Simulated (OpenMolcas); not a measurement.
**Ir⁴⁺ among point charges: CASSCF and CASPT2 levels and susceptibility**

Aim: the splitting of the states of Ir⁴⁺ in the field of 5 point charges, its lowest levels with spin-orbit coupling and its magnetic susceptibility.

Method: state-averaged CASSCF and CASPT2, spin-orbit coupling by RASSI with atomic mean-field integrals. Code: OpenMolcas 26.06.

### Step 1. The atom as given

```
Species                           : Ir⁴⁺ (iridium, Z = 77, 73 electrons)
Basis                             : ANO-RCC-VDZP [7s6p4d2f], 59 functions
Scalar Hamiltonian                : DKH2, point nucleus
Inactive shells                   : 1s 2s 2p 3s 3p 3d 4s 4p 4d 4f 5s 5p
Active space                      : 5 electrons in 5 orbitals (5d)
Some configurations of this space : 5d5
Orbitals                          : optimised for each spin and parity, averaged over all roots
```

The outer shells:

5d5
```
5d [↑ ][↑ ][↑ ][↑ ][↑ ]
```

The ion sits among 5 point charges of -2 e arranged as a trigonal bipyramid (D3h), 2.16 Å from the ion, with the axial distance 2.484 Å.

Each step is its own input file, run in one work folder so that later steps find the files of earlier ones. Labels, J, g values, rates, χT and fits are worked out afterwards by a script from the matrices that RASSI stores.

### Step 2. Basis and integrals

Contents of a.inp:

```
&GATEWAY
Coord
1

Ir 0.0 0.0 0.0
Basis=ANO-RCC-VDZP
Group=NoSym
NoMove
AngMom=0.0 0.0 0.0
AMFI
XField
5 Angstrom 0
2.160000 0.000000 0.000000 -2.000000
-1.080000 1.870615 0.000000 -2.000000
-1.080000 -1.870615 0.000000 -2.000000
0.000000 0.000000 2.484000 -2.000000
0.000000 0.000000 -2.484000 -2.000000
&SEWARD
```

The program printed:

```text
Basis set label: IR.ANO-RCC...7S6P4D2F.

      Electronic valence basis set:
      ------------------
      Associated Effective Charge  77.000000 au
      Associated Actual Charge     77.000000 au
      Nuclear Model: Point charge

      Shell  nPrim  nBasis  Cartesian Spherical Contaminant
         s      24       7        X
         p      21       6        X
         d      15       4                 X
         f      11       2                 X
                  Relativistic Douglas-Kroll-Hess integrals:
                    - DKH order of Hamiltonian: 2
                    - DKH order of Properties : 0
                  Atomic mean-field integrals
```

### Step 3. CASSCF: sextets, 1 root

Contents of a.inp:

```
&RASSCF
FileOrb=start.orb
Symmetry=1
Spin=6
nActEl=5 0 0
Inactive=34
Ras2=5
CIRoot=1 1 1
SDav=1
CIMx=300
Iter=120 100
PrWF=0.3
OrbListing=Nothing
MaxOrb=0
>>> COPY $Project.JobIph JOB001
```

start.orb holds the contracted functions of the basis, ordered by shell, or the orbitals of the step before.

The program printed:

```text
Wave function specifications:
      -----------------------------

      Number of closed shell electrons          68
      Number of electrons in active shells       5
      Max number of holes in RAS1 space          0
      Max nr of electrons in RAS3 space          0
      Number of inactive orbitals               34
      Number of active orbitals                  5
      Number of secondary orbitals              20
      Spin quantum number                      2.5
      State symmetry                             1
Orbital specifications:
      -----------------------

      Symmetry species                           1
                                                 a
      Frozen orbitals                            0
      Inactive orbitals                         34
      Active orbitals                            5
      RAS1 orbitals                              0
      RAS2 orbitals                              5
      RAS3 orbitals                              0
      Secondary orbitals                        20
      Deleted orbitals                           0
      Number of basis functions                 59
      Number of CSFs                             1
      Number of root(s) required                 1
      Iter CI   SX   CI       RASSCF       Energy    max ROT     max BLB   max BLB  Level Ln srch  Step   QN
          iter iter root      energy       change     param      element    value   shift minimum  type update
 Nr of preliminary CI iterations:   1
      Total energies have been shifted. Add               -17000.00 au
        1   1    7    1  -816.23947402    0.00E+00   2.05E-01*  37  50 1  3.72E-01*  0.00   0.00    SX    NO
        2   1    7    1  -816.58662062   -3.47E-01*  2.13E-02   34  47 1  1.47E-01*  0.02   0.00    SX    NO
        3   1    6    1  -816.60326629   -1.66E-02*  1.64E-02   27  56 1  4.67E-02*  0.00   0.00    SX    NO
        4   1    6    1  -816.60551263   -2.25E-03*  7.84E-03   34  47 1  2.17E-02*  0.01   0.00    SX    NO
        5   1    6    1  -816.60602091   -5.08E-04*  2.62E-03   27  56 1  1.02E-02*  0.00   0.67    QN   YES
        6   1    5    1  -816.60617871   -1.58E-04*  3.74E-05   27  56 1  1.62E-04*  0.00   1.01    QN   YES
        7   1    3    1  -816.60617874   -3.35E-08*  4.51E-06   34  47 1  9.00E-06   0.00   1.04    QN   YES
        8   1    3    1  -816.60617874   -3.13E-10  -1.24E-06   33  35 1  2.31E-06   0.00   1.19    QN   YES
      Convergence after  8 iterations
        9   1    3    1  -816.60617874    1.09E-11  -1.24E-06   32  39 1 -2.52E-07   0.00   1.19    QN   YES
      Natural orbitals and occupation numbers for root  1
      sym 1:   1.000000   1.000000   1.000000   1.000000   1.000000
::    RASSCF root number  1 Total energy: -17816.60617874
```

### Step 4. CASSCF: quartets, 24 roots

Contents of a.inp:

```
&RASSCF
FileOrb=start.orb
Symmetry=1
Spin=4
nActEl=5 0 0
Inactive=34
Ras2=5
CIRoot=24 24 1
SDav=24
CIMx=300
Iter=120 100
PrWF=0.3
OrbListing=Nothing
MaxOrb=0
>>> COPY $Project.JobIph JOB002
```

The program printed, shortened:

```text
[...]
      Number of active orbitals                  5
[...]
      Spin quantum number                      1.5
[...]
      Active orbitals                            5
[...]
      Number of CSFs                            24
      Number of root(s) required                24
[...]
      Convergence after  7 iterations
[...]
      Natural orbitals and occupation numbers for root  1
      sym 1:   0.914246   1.085754   0.270757   1.726194   1.003048
      Natural orbitals and occupation numbers for root  2
      sym 1:   0.914246   1.726194   0.270757   1.085754   1.003048
      Natural orbitals and occupation numbers for root  3
      sym 1:   0.848550   1.151450   1.000000   1.151450   0.848550
::    RASSCF root number  1 Total energy: -17816.48770926
::    RASSCF root number  2 Total energy: -17816.48770926
::    RASSCF root number  3 Total energy: -17816.48198629
[...]
::    RASSCF root number 21 Total energy: -17816.39478941
::    RASSCF root number 22 Total energy: -17816.39478941
::    RASSCF root number 23 Total energy: -17816.39268236
::    RASSCF root number 24 Total energy: -17816.39268236
```

### Step 5. Reference wave functions, doublets, 75 roots

Contents of a.inp:

```
&RASSCF
FileOrb=start.orb
Symmetry=1
Spin=2
nActEl=5 0 0
Inactive=34
Ras2=5
CIRoot=75 75 1
SDav=75
CIMx=300
Iter=120 100
PrWF=0.3
OrbListing=Nothing
MaxOrb=0
>>> COPY $Project.JobIph JOB003
```

The program printed, shortened:

```text
[...]
      Number of active orbitals                  5
[...]
      Spin quantum number                      0.5
[...]
      Active orbitals                            5
[...]
      Number of CSFs                            75
      Number of root(s) required                75
[...]
      Convergence after  7 iterations
[...]
      Natural orbitals and occupation numbers for root  1
      sym 1:   1.034920   1.596353   0.300956   1.596460   0.471312
      Natural orbitals and occupation numbers for root  2
      sym 1:   0.471310   1.596353   0.300957   1.596460   1.034920
      Natural orbitals and occupation numbers for root  3
      sym 1:   1.315441   1.003560   0.369503   1.315209   0.996288
::    RASSCF root number  1 Total energy: -17816.43400911
::    RASSCF root number  2 Total energy: -17816.43400911
::    RASSCF root number  3 Total energy: -17816.43030014
[...]
::    RASSCF root number 27 Total energy: -17816.38366154
::    RASSCF root number 28 Total energy: -17816.38261047
::    RASSCF root number 29 Total energy: -17816.38226938
::    RASSCF root number 30 Total energy: -17816.38226937
```

### Step 6. RASSI: spin-orbit coupling between the states

Contents of a.inp:

```
&RASSI
NrOfJobIphs=3 1 24 75
1
1 2 3 4 5 6 7 8 9 10 11 12 13 14 15 16 17 18 19 20 21 22 23 24
1 2 3 4 5 6 7 8 9 10 11 12 13 14 15 16 17 18 19 20 21 22 23 24 25 26 27
28 29 30 31 32 33 34 35 36 37 38 39 40 41 42 43 44 45 46 47 48 49 50 51
52 53 54 55 56 57 58 59 60 61 62 63 64 65 66 67 68 69 70 71 72 73 74 75
IphNames
JOB001
JOB002
JOB003
EJob
SpinOrbit
DIPRint=1.0
SOCoupling=1000.0
Subsets=2
Property=9
'ANGMOM' 1 'ANGMOM' 2 'ANGMOM' 3 'MLTPL  1' 1 'MLTPL  1' 2 'MLTPL  1' 3
'AMFI' 1 'AMFI' 2 'AMFI' 3
SOProperty=3
'ANGMOM' 1 'ANGMOM' 2 'ANGMOM' 3
```

The program printed:

```text
SPIN-FREE ENERGIES:
  (Shifted by EMIN (a.u.) =     -17816.6061787390)

 SF State       Relative EMIN(au)   Rel lowest level(eV)    D:o, cm**(-1)      L_eff

     1             0.0000000000        0.0000000000              0.0000         0.0
     2             0.1184694751        3.2237186465          26001.0444         3.5
     3             0.1184694751        3.2237186465          26001.0444         3.5
     4             0.1241924493        3.3794487080          27257.0920         4.0
     5             0.1244679569        3.3869456506          27317.5590         4.0
     6             0.1263627094        3.4385044912          27733.4091         4.0
     7             0.1263627094        3.4385044912          27733.4091         4.0
     8             0.1265939179        3.4447959967          27784.1535         4.0
     9             0.1265939179        3.4447959967          27784.1535         4.0
    10             0.1270251243        3.4565297202          27878.7923         4.0
    11             0.1480876331        4.0296697825          32501.4787         1.0
    12             0.1501865858        4.0867851946          32962.1455         2.0
    13             0.1501865858        4.0867851946          32962.1455         2.0
    14             0.1550364949        4.2187579445          34026.5776         2.0
    15             0.1560092289        4.2452273860          34240.0680         2.0
    16             0.1560092289        4.2452273860          34240.0680         2.0
    17             0.1579286706        4.2974580558          34661.3368         2.0
    18             0.1579286713        4.2974580729          34661.3369         2.0
    26             0.1721696324        4.6849743662          37786.8666         5.5
    27             0.1721696335        4.6849743967          37786.8668         5.5
    28             0.1758786030        4.7859005985          38600.8916         5.9
    29             0.1758786030        4.7859005985          38600.8916         5.9
    30             0.1760349856        4.7901559852          38635.2136         5.7
    31             0.1762763086        4.7967227201          38688.1779         5.7
    32             0.1774333709        4.8282079889          38942.1237         5.8
    33             0.1774333709        4.8282079889          38942.1237         5.8
    34             0.1806996419        4.9170877497          39658.9873         6.0
    35             0.1814481764        4.9374564114          39823.2716         6.0
    36             0.1814500437        4.9375072232          39823.6814         6.0
    37             0.1819909606        4.9522263209          39942.3990         6.0
    38             0.1819909606        4.9522263209          39942.3990         6.0
    39             0.1952774194        5.3137692837          42858.4396         2.8
    40             0.1952774194        5.3137692837          42858.4396         2.8
    41             0.1988256227        5.4103208140          43637.1802         3.3
    42             0.1988256235        5.4103208356          43637.1804         3.3
    43             0.2068830665        5.6295750292          45405.5847         3.6
    44             0.2069562376        5.6315661178          45421.6440         2.0
    45             0.2070379119        5.6337885883          45439.5694         3.6
    19             0.2090226572        5.6877962596          45875.1706         3.0
    20             0.2112301102        5.7478641148          46359.6506         3.0
Eigenvalues of complex Hamiltonian:
   -----------------------------------
  (Shifted by EMIN (a.u.) =     -17816.6061787390)

 SO State       Relative EMIN(au)   Rel lowest level(eV)    D:o, cm**(-1)     J-value

     1            -0.0185962082        0.0000000000              0.0000         2.1
     2            -0.0185962082        0.0000000000              0.0000         2.1
     3            -0.0184851255        0.0030227129             24.3798         1.2
     4            -0.0184851255        0.0030227129             24.3798         1.2
     5            -0.0183800798        0.0058811529             47.4347         2.5
     6            -0.0183800798        0.0058811529             47.4347         2.5
     7             0.0709038700        2.4354211971          19642.9967         2.2
     8             0.0709038700        2.4354211971          19642.9967         2.2
     9             0.0803163942        2.6915490279          21708.8069         2.4
    10             0.0803163942        2.6915490279          21708.8069         2.4
    11             0.0809620306        2.7091176900          21850.5078         1.6
    12             0.0809620306        2.7091176900          21850.5078         1.6
    13             0.1000112380        3.2274730308          26031.3255         2.5
    14             0.1000112380        3.2274730308          26031.3255         2.5
    15             0.1000190086        3.2276844779          26033.0310         3.7
    16             0.1000190086        3.2276844779          26033.0310         3.7
    17             0.1006199746        3.2440375957          26164.9278         3.2
    18             0.1006199746        3.2440375957          26164.9278         3.2
    19             0.1015771669        3.2700841263          26375.0072         3.4
    20             0.1015771669        3.2700841263          26375.0072         3.4
    21             0.1059465115        3.3889800493          27333.9675         1.9
    22             0.1059465115        3.3889800493          27333.9675         1.9
    23             0.1063016275        3.3986432492          27411.9065         4.4
    24             0.1063016275        3.3986432492          27411.9065         4.4
    25             0.1070088594        3.4178880077          27567.1259         3.3
    26             0.1070088594        3.4178880077          27567.1259         3.3
    27             0.1077605607        3.4383428417          27732.1053         1.9
    28             0.1077605607        3.4383428417          27732.1053         1.9
    29             0.1086751610        3.4632303851          27932.8368         4.0
    30             0.1086751610        3.4632303851          27932.8368         4.0
    31             0.1088012583        3.4666616663          27960.5120         3.4
    32             0.1088012583        3.4666616663          27960.5120         3.4
    33             0.1094566697        3.4844963200          28104.3582         3.9
    34             0.1094566697        3.4844963200          28104.3582         3.9
    35             0.1098275109        3.4945874227          28185.7484         4.5
    36             0.1098275109        3.4945874227          28185.7484         4.5
    37             0.1117853371        3.5478625870          28615.4416         2.4
    38             0.1117853371        3.5478625870          28615.4416         2.4
    39             0.1130973769        3.5835650093          28903.4010         3.3
    40             0.1130973769        3.5835650093          28903.4010         3.3
    41             0.1139369352        3.6064105547          29087.6628         3.8
Weights of the five most important spin-orbit-free states for each spin-orbit state.

 SO State  Total energy (au)           Spin-free states, spin, and weights
 -------------------------------------------------------------------------------------------------------
    1        -0.018596       1 2.5  0.8669   11 1.5  0.0446   18 1.5  0.0176   17 1.5  0.0176    2 1.5  0.0122
    2        -0.018596       1 2.5  0.8669   11 1.5  0.0446   18 1.5  0.0176   17 1.5  0.0176    2 1.5  0.0122
    3        -0.018485       1 2.5  0.8713   18 1.5  0.0365   17 1.5  0.0365    2 1.5  0.0177    3 1.5  0.0177
    4        -0.018485       1 2.5  0.8713   18 1.5  0.0365   17 1.5  0.0365    2 1.5  0.0177    3 1.5  0.0177
    5        -0.018380       1 2.5  0.8719   11 1.5  0.0664   12 1.5  0.0101   13 1.5  0.0101   17 1.5  0.0087
    6        -0.018380       1 2.5  0.8719   11 1.5  0.0664   12 1.5  0.0101   13 1.5  0.0101   17 1.5  0.0087
    7         0.070904       3 1.5  0.1012    2 1.5  0.1012   39 0.5  0.0816   40 0.5  0.0816    4 1.5  0.0700
    8         0.070904       3 1.5  0.1012    2 1.5  0.1012   39 0.5  0.0816   40 0.5  0.0816    4 1.5  0.0700
    9         0.080316      12 1.5  0.1038   13 1.5  0.1038   10 1.5  0.0881   44 0.5  0.0843    2 1.5  0.0807
   10         0.080316      12 1.5  0.1038   13 1.5  0.1038   10 1.5  0.0881   44 0.5  0.0843    2 1.5  0.0807
   11         0.080962       6 1.5  0.0798    7 1.5  0.0798    8 1.5  0.0516    9 1.5  0.0516    1 2.5  0.0476
   12         0.080962       6 1.5  0.0798    7 1.5  0.0798    8 1.5  0.0516    9 1.5  0.0516    1 2.5  0.0476
```

These steps: 29 s of run time, 1 thread, shared host.

Spin-free states, with their symmetry labels:

```
  state  degeneracy  E (cm-1)  free-ion L (%)
    6A1           1         0         S (100)
     4E           2     26001          G (78)
    4A2           1     27257          G (98)
    4A1           1     27318          G (98)
     4E           2     27733         G (100)
     4E           2     27784         G (100)
    4A1           1     27879         G (100)
    4A2           1     32501         P (100)
     4E           2     32962          D (75)
    4A1           1     34027         D (100)
     4E           2     34240         D (100)
     4E           2     34661          P (63)
     2E           2     37787          I (75)
     2E           2     38601          I (89)
    2A1           1     38635          I (87)
    2A2           1     38688          I (87)
     2E           2     38942          I (90)
    2A1           1     39659          I (99)
doublet           2     39823         I (100)
     2E           2     39942         I (100)
     2E           2     42858          D (59)
     2E           2     43637          D (65)
    2A1           1     45406          F (65)
    2A1           1     45422         D (100)
```

With spin-orbit coupling:

```tsv
E (cm-1)	Degeneracy	Label	2S+1	g
0.0	2	E3/2	6	0.00 0.00 5.82
24.4	2	E1/2	6	0.00 0.00 9.72
47.4	2	E1/2	6	1.95 5.84 5.84
19643	2	E3/2	4	0.00 0.00 3.05
21709	2	E1/2	4	1.72 2.84 2.84
21851	2	E1/2	4	0.02 0.02 5.09
26031	2	E1/2	4	0.01 0.01 5.85
26033	2	E1/2	4	0.20 2.25 2.25
26165	2	E3/2	4	0.00 0.00 2.14
26375	2	E1/2	4	1.33 3.50 3.50
27334	2	E1/2	4	0.09 0.09 7.63
27412	2	E3/2	4	0.00 0.00 3.79
27567	2	E1/2	4	0.17 0.17 5.07
27732	2	E1/2	4	0.00 0.00 13.38
27933	2	E1/2	4	0.72 0.72 7.81
27961	2	E3/2	4	0.00 0.00 10.91
28104	2	E1/2	4	0.44 0.44 1.66
28186	2	E1/2	4	0.76 0.76 5.12
28615	2	E3/2	4	0.00 0.00 4.27
28903	2	E1/2	4	0.14 0.14 8.73
29088	2	E1/2	4	0.54 3.61 3.61
29245	2	E3/2	4	0.00 0.00 4.53
29697	2	E1/2	4	1.85 2.95 2.95
29830	2	E3/2	4	0.00 0.00 10.59
```

The table of states holds 24 of 66 computed; the rest, higher up, is left out. Labels of spin-orbit levels are those of the rotation subgroup (D3 for D3h). Principal g values are given for doublets only; a zero marks a field direction without first-order Zeeman splitting.

Powder χT (cm³ K/mol): 1.31 at 2 K, 1.67 at 5 K, 2.29 at 10 K, 3.18 at 20 K, 3.92 at 50 K, 4.08 at 100 K, 4.11 at 150 K, 4.12 at 200 K, 4.13 at 250 K, 4.13 at 300 K.

[end of part 1 of 2]

Cost: of two timed runs behind this, the shorter needed 20 s of wall time and the longer 29 s, on one thread (processor not recorded).
